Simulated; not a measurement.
InP, space group P6_3mc: an equation of state with a fit, run with an electronic-structure code through its Python package.

`inp.py`:
```python
# -*- coding: utf-8 -*-
"""Equation of state of InP."""

import warnings

import dft as az
import numpy as np
from pymatgen.analysis.eos import EOS

vectors0 = np.array([
    [4.16811065, 0.0, 0.0],
    [-2.08405533, 3.60968971, 0.0],
    [0.0, 0.0, 6.83999007],
])
sites = [
    ("In", (2 / 3, 1 / 3, 0.50019625)),
    ("In", (1 / 3, 2 / 3, 0.0001962)),
    ("P", (2 / 3, 1 / 3, 0.87480475)),
    ("P", (1 / 3, 2 / 3, 0.37480475)),
]


def build(cell):
    crystal = az.Crystal(lattice=az.Lattice.of(cell))
    for symbol, position in sites:
        crystal = crystal.atom(symbol, position)
    return crystal


def main():
    warnings.simplefilter("ignore", az.DeckWarning)

    # scale the volume, keep shape and fractions
    volumes, energies, pressures = [], [], []
    for scale in np.linspace(0.95, 1.07, 5):
        cell = vectors0 * scale ** (1 / 3)
        setup = build(cell).calculation()
        setup = setup.basis(530).occupations("fixed")
        setup = setup.pseudopotentials("paw").functional("r2scan")
        setup = setup.kpoints(6, 6, 4)
        setup = setup.stress()
        r = setup.run().report
        volumes.append(abs(np.linalg.det(cell)) / len(sites))
        energies.append(r["free_energy_ev"] / len(sites))
        pressures.append(np.trace(r["stress_gpa"]) / 3)
        print(f"V = {volumes[-1]:8.4f} A^3/atom  F = {energies[-1]:.5f} eV/atom  P = {pressures[-1]:8.3f} GPa")

    for form in ["birch_murnaghan", "murnaghan", "pourier_tarantola"]:
        fit = EOS(eos_name=form).fit(volumes, energies)
        print(f"{form:18s} V0 {fit.v0:8.4f} A^3/atom  B0 {fit.b0_GPa:7.1f} GPa  B1 {fit.b1:5.2f}")


if __name__ == "__main__":
    main()
```

Its results, one of them left out:

| V (Å³/atom) | F less the lowest row shown (meV/atom) |
| --- | --- |
| 24.442 | 15.44 |
| 25.213 | 2.17 |
| 25.985 | 0.00 |
| 26.757 | ? |
| 27.529 | 22.42 |

What is the missing energy at 26.757 Å³ an atom?

A third-order Birch-Murnaghan fit, E = E0 + (9 V0 B0 / 16) [(t - 1)³ B' + (t - 1)² (6 - 4t)] with t = (V0/V)^(2/3), through the 4 rows shown gives V0 = 25.761 Å³, B0 = 68.2 GPa, B' = 4.54 and E0 = -0.41 meV. At V = 26.757 Å³, t = 0.97503, and the fit interpolates to 7.23 meV. The run gave 7.23 meV, a miss of 0.01 meV.

Caveats:
- Shape and fractional positions are held along the curve, so the bulk modulus is an upper value where they are free to relax, by a factor of two or more in layered or hydrogen-bonded cells.
- Pressure is positive in compression.
- This cell is a computed structure, which may not be the phase found in nature.
- It ran for 98 s on 1 thread of Arm Neoverse N1 (shared host), peak memory 0.77 GiB.
